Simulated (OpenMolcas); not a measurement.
# Rh⁵⁺ among point charges: CASSCF and CASPT2 levels and susceptibility

How does a field of 4 point charges split the states of Rh⁵⁺, and what χT follows?

Method: state-averaged CASSCF and CASPT2, spin-orbit coupling by RASSI with atomic mean-field integrals. Code: OpenMolcas 26.06.

### 1 Starting point

| Quantity | Value |
| --- | --- |
| Species | Rh⁵⁺ (rhodium, Z = 45, 40 electrons) |
| Basis | ANO-RCC-VTZP [7s6p4d2f1g], 68 functions |
| Scalar Hamiltonian | DKH2, point nucleus |
| Inactive shells | 1s 2s 2p 3s 3p 3d 4s 4p |
| Active space | 4 electrons in 5 orbitals (4d) |
| Some configurations of this space | 4d⁴ |
| Orbitals | optimised for each spin and parity, averaged over all roots |

The outer shells:

4d4
```
4d [↑ ][↑ ][↑ ][↑ ][  ]
```

The ion sits among 4 point charges of -2.5 e arranged as a tetrahedron (Td), 2.14 Å from the ion.

The work runs as a chain of OpenMolcas steps in one folder; each step below is one input file. Labels, J, g values, rates, χT and fits are worked out afterwards by a script from the matrices that RASSI stores.

### 2 Basis and integrals

a.inp reads:

```
&GATEWAY
Coord
1

Rh 0.0 0.0 0.0
Basis=ANO-RCC-VTZP
Group=NoSym
NoMove
AngMom=0.0 0.0 0.0
AMFI
XField
4 Angstrom 0
1.235530 1.235530 1.235530 -2.500000
1.235530 -1.235530 -1.235530 -2.500000
-1.235530 1.235530 -1.235530 -2.500000
-1.235530 -1.235530 1.235530 -2.500000
&SEWARD
```

On the command line:

```sh
OMP_NUM_THREADS=1 MOLCAS_MEM=1689 MOLCAS_PROJECT=a pymolcas a.inp > a.log
```

Log:

```text
Basis set label: RH.ANO-RCC...7S6P4D2F1G.

      Electronic valence basis set:
      ------------------
      Associated Effective Charge  45.000000 au
      Associated Actual Charge     45.000000 au
      Nuclear Model: Point charge

      Shell  nPrim  nBasis  Cartesian Spherical Contaminant
         s      21       7        X
         p      18       6        X
         d      13       4                 X
         f       6       2                 X
         g       4       1                 X
                  Relativistic Douglas-Kroll-Hess integrals:
                    - DKH order of Hamiltonian: 2
                    - DKH order of Properties : 0
                  Atomic mean-field integrals
```

### 3 Reference wave functions, quintets, 5 roots

a.inp reads:

```
&RASSCF
FileOrb=start.orb
Symmetry=1
Spin=5
nActEl=4 0 0
Inactive=18
Ras2=5
CIRoot=5 5 1
SDav=5
CIMx=300
Iter=120 100
PrWF=0.3
OrbListing=Nothing
MaxOrb=0
>>> COPY $Project.JobIph JOB001
```

On the command line:

```sh
OMP_NUM_THREADS=1 MOLCAS_MEM=1689 MOLCAS_PROJECT=a pymolcas a.inp > a.log
```

start.orb holds the contracted functions of the basis, ordered by shell, or the orbitals of the step before.

Log, cut to the lines that bear on the results:

```text
[...]
      Number of active orbitals                  5
[...]
      Spin quantum number                      2.0
[...]
      Active orbitals                            5
[...]
      Number of CSFs                             5
      Number of root(s) required                 5
[...]
      Convergence after  7 iterations
[...]
      Natural orbitals and occupation numbers for root  1
      sym 1:   1.000000  -0.000000   1.000000   1.000000   1.000000
      Natural orbitals and occupation numbers for root  2
      sym 1:  -0.000000   1.000000   1.000000   1.000000   1.000000
      Natural orbitals and occupation numbers for root  3
      sym 1:   1.000000   1.000000   1.000000   0.000000   1.000000
::    RASSCF root number  1 Total energy:  -4787.01944938
::    RASSCF root number  2 Total energy:  -4787.01944938
::    RASSCF root number  3 Total energy:  -4787.01944938
::    RASSCF root number  4 Total energy:  -4787.01088844
::    RASSCF root number  5 Total energy:  -4787.01088844
```

### 4 Reference wave functions, triplets, 45 roots

a.inp reads:

```
&RASSCF
FileOrb=start.orb
Symmetry=1
Spin=3
nActEl=4 0 0
Inactive=18
Ras2=5
CIRoot=45 45 1
SDav=45
CIMx=300
Iter=120 100
PrWF=0.3
OrbListing=Nothing
MaxOrb=0
>>> COPY $Project.JobIph JOB002
```

Log, cut to the lines that bear on the results:

```text
[...]
      Number of active orbitals                  5
[...]
      Spin quantum number                      1.0
[...]
      Active orbitals                            5
[...]
      Number of CSFs                            45
      Number of root(s) required                45
[...]
      Convergence after  7 iterations
[...]
      Natural orbitals and occupation numbers for root  1
      sym 1:   0.323201   1.006768   0.355996   0.754754   1.559281
      Natural orbitals and occupation numbers for root  2
      sym 1:   0.646814   0.462780   1.404827   0.317186   1.168393
      Natural orbitals and occupation numbers for root  3
      sym 1:   1.437741   0.317405   0.437085   0.673856   1.133913
::    RASSCF root number  1 Total energy:  -4786.92599507
::    RASSCF root number  2 Total energy:  -4786.92599507
::    RASSCF root number  3 Total energy:  -4786.92599507
[...]
::    RASSCF root number 27 Total energy:  -4786.89070016
::    RASSCF root number 28 Total energy:  -4786.89050952
::    RASSCF root number 29 Total energy:  -4786.89050952
::    RASSCF root number 30 Total energy:  -4786.89050952
```

### 5 Reference wave functions, singlets, 50 roots

a.inp reads:

```
&RASSCF
FileOrb=start.orb
Symmetry=1
Spin=1
nActEl=4 0 0
Inactive=18
Ras2=5
CIRoot=50 50 1
SDav=50
CIMx=300
Iter=120 100
PrWF=0.3
OrbListing=Nothing
MaxOrb=0
>>> COPY $Project.JobIph JOB003
```

Log, cut to the lines that bear on the results:

```text
[...]
      Number of active orbitals                  5
[...]
      Spin quantum number                      0.0
[...]
      Active orbitals                            5
[...]
      Number of CSFs                            50
      Number of root(s) required                50
[...]
      Convergence after  7 iterations
[...]
      Natural orbitals and occupation numbers for root  1
      sym 1:   0.160584   0.160584   1.759124   0.160584   1.759124
      Natural orbitals and occupation numbers for root  2
      sym 1:   0.434325   0.098306   1.270999   0.698020   1.498350
      Natural orbitals and occupation numbers for root  3
      sym 1:   0.106207   0.793951   1.583066   0.330800   1.185975
::    RASSCF root number  1 Total energy:  -4786.88441246
::    RASSCF root number  2 Total energy:  -4786.87963208
::    RASSCF root number  3 Total energy:  -4786.87963208
[...]
::    RASSCF root number 27 Total energy:  -4786.82177904
::    RASSCF root number 28 Total energy:  -4786.82177904
::    RASSCF root number 29 Total energy:  -4786.80221018
::    RASSCF root number 30 Total energy:  -4786.80051753
```

### 6 State interaction with spin-orbit coupling

a.inp reads:

```
&RASSI
NrOfJobIphs=3 5 45 50
1 2 3 4 5
1 2 3 4 5 6 7 8 9 10 11 12 13 14 15 16 17 18 19 20 21 22 23 24 25 26 27
28 29 30 31 32 33 34 35 36 37 38 39 40 41 42 43 44 45
1 2 3 4 5 6 7 8 9 10 11 12 13 14 15 16 17 18 19 20 21 22 23 24 25 26 27
28 29 30 31 32 33 34 35 36 37 38 39 40 41 42 43 44 45 46 47 48 49 50
IphNames
JOB001
JOB002
JOB003
EJob
SpinOrbit
DIPRint=1.0
SOCoupling=1000.0
Subsets=2
Property=9
'ANGMOM' 1 'ANGMOM' 2 'ANGMOM' 3 'MLTPL  1' 1 'MLTPL  1' 2 'MLTPL  1' 3
'AMFI' 1 'AMFI' 2 'AMFI' 3
SOProperty=3
'ANGMOM' 1 'ANGMOM' 2 'ANGMOM' 3
```

Log, cut to the lines that bear on the results:

```text
SPIN-FREE ENERGIES:
  (Shifted by EMIN (a.u.) =      -4787.0194493808)
 SF State       Relative EMIN(au)   Rel lowest level(eV)    D:o, cm**(-1)      L_eff
     1             0.0000000000        0.0000000000              0.0000         2.0
     2             0.0000000000        0.0000000000              0.0000         2.0
     3             0.0000000000        0.0000000000              0.0000         2.0
     4             0.0085609362        0.2329549419           1878.9083         2.0
     5             0.0085609362        0.2329549419           1878.9083         2.0
     6             0.0934543063        2.5430212260          20510.8494         4.7
     7             0.0934543063        2.5430212260          20510.8494         4.7
     8             0.0934543063        2.5430212260          20510.8494         4.7
     9             0.0965537356        2.6273609918          21191.0955         4.9
    10             0.0965537356        2.6273609918          21191.0955         4.9
[...]
Eigenvalues of complex Hamiltonian:
   -----------------------------------
  (Shifted by EMIN (a.u.) =      -4787.0194493808)
 SO State       Relative EMIN(au)   Rel lowest level(eV)    D:o, cm**(-1)     J-value
     1            -0.0121032828        0.0000000000              0.0000         0.3
     2            -0.0094214427        0.0729765862            588.5959         0.9
     3            -0.0094214427        0.0729765862            588.5959         0.9
     4            -0.0094214427        0.0729765862            588.5959         1.1
     5            -0.0059055508        0.1686488785           1360.2449         1.3
     6            -0.0059055508        0.1686488785           1360.2449         1.8
     7            -0.0059055508        0.1686488785           1360.2449         1.9
     8            -0.0035761501        0.2320351015           1871.4893         2.1
     9            -0.0035761501        0.2320351015           1871.4893         1.4
    10            -0.0004832858        0.3161962254           2550.2945         2.1
    11            -0.0004832858        0.3161962254           2550.2945         2.9
[...]
```

These steps took 32 s in all on 1 thread, shared host.

Spin-free states, with their symmetry labels:

| state | degeneracy | E (cm-1) | free-ion L (%) |
| --- | --- | --- | --- |
| 5T2 | 3 | 0 | D (100) |
| 5E | 2 | 1879 | D (100) |
| 3T1 | 3 | 20511 | H (87) |
| 3T2 | 3 | 21191 | H (94) |
| 3T1 | 3 | 22132 | H (79) |
| 3E | 2 | 22606 | H (98) |
| 3T1 | 3 | 24290 | P (69) |
| 3T2 | 3 | 25010 | F (67) |
| 3T1 | 3 | 25636 | F (58) |
| 3A2 | 1 | 25870 | F (100) |
| 3T2 | 3 | 26446 | G (71) |
| 3E | 2 | 27297 | G (98) |
| 3A1 | 1 | 28257 | G (100) |
| 3T1 | 3 | 28299 | G (78) |
| 1A1 | 1 | 29637 | I (67) |
| 1T1 | 3 | 30686 | I (81) |
| 1T2 | 3 | 31687 | I (98) |
| 1E | 2 | 33058 | I (63) |
| 1A2 | 1 | 33246 | I (100) |
| 1T2 | 3 | 33434 | I (93) |
| 1A1 | 1 | 33754 | G (62) |
| 3T2 | 3 | 33985 | D (99) |
| 1T1 | 3 | 34309 | G (81) |
| 1E | 2 | 34915 | G (64) |

With spin-orbit coupling:

| E (cm-1) | Degeneracy | Label | 2S+1 |
| --- | --- | --- | --- |
| 0.0 | 1 | A1 | 5 |
| 588.6 | 3 | T1 | 5 |
| 1360 | 3 | T2 | 5 |
| 1871 | 2 | E | 5 |
| 2550 | 3 | T1 | 5 |
| 3152 | 3 | T2 | 5 |
| 4275 | 1 | A2 | 5 |
| 4760 | 3 | T2 | 5 |
| 4985 | 2 | E | 5 |
| 5076 | 3 | T1 | 5 |
| 5167 | 1 | A1 | 5 |
| 20234 | 1 | A1 | 3 |
| 21676 | 3 | T1 | 3 |
| 21734 | 2 | E | 3 |
| 22657 | 3 | T2 | 3 |
| 22838 | 3 | T1 | 3 |
| 23008 | 1 | A1 | 3 |
| 23023 | 3 | T2 | 3 |
| 23745 | 3 | T1 | 3 |
| 23828 | 2 | E | 3 |
| 23985 | 1 | A2 | 3 |
| 23999 | 2 | E | 3 |
| 24106 | 3 | T2 | 3 |
| 24919 | 3 | T1 | 3 |

The table of states holds 24 of 43 computed; the rest, higher up, is left out.

Powder χT (cm³ K/mol): 0.00 at 2 K, 0.01 at 5 K, 0.02 at 10 K, 0.04 at 20 K, 0.10 at 50 K, 0.20 at 100 K, 0.30 at 150 K, 0.40 at 200 K, 0.50 at 250 K, 0.59 at 300 K.

A ligand-field fit to the states below 45000 cm-1 gives 10Dq = -1898 cm-1, B = 1036 cm-1 and C = 4253 cm-1 (C/B = 4.11), with a deviation of 16 cm-1.

Orbitals of the lowest block (energies include the constant potential of the surroundings):

| shell | space | energy (hartree) | mean occupation | ⟨r²⟩ (bohr²) |
| --- | --- | --- | --- | --- |
| 1s | inactive | -857.7076 | 2.000 | 0.00140 |
| 2s | inactive | -127.6162 | 2.000 | 0.0236 |
| 2p | inactive | -114.2231 | 6.000 | 0.0187 |
| 3s | inactive | -24.3032 | 2.000 | 0.172 |
| 3p | inactive | -19.7716 | 6.000 | 0.175 |
| 3d | inactive | -12.5041 | 10.000 | 0.162 |
| 4s | inactive | -3.8277 | 2.000 | 1.05 |
| 4p | inactive | -2.3877 | 6.000 | 1.24 |
| 4d | RAS2 |  | 4.000 | 1.85 |

(Continued in part 2 of 2.)
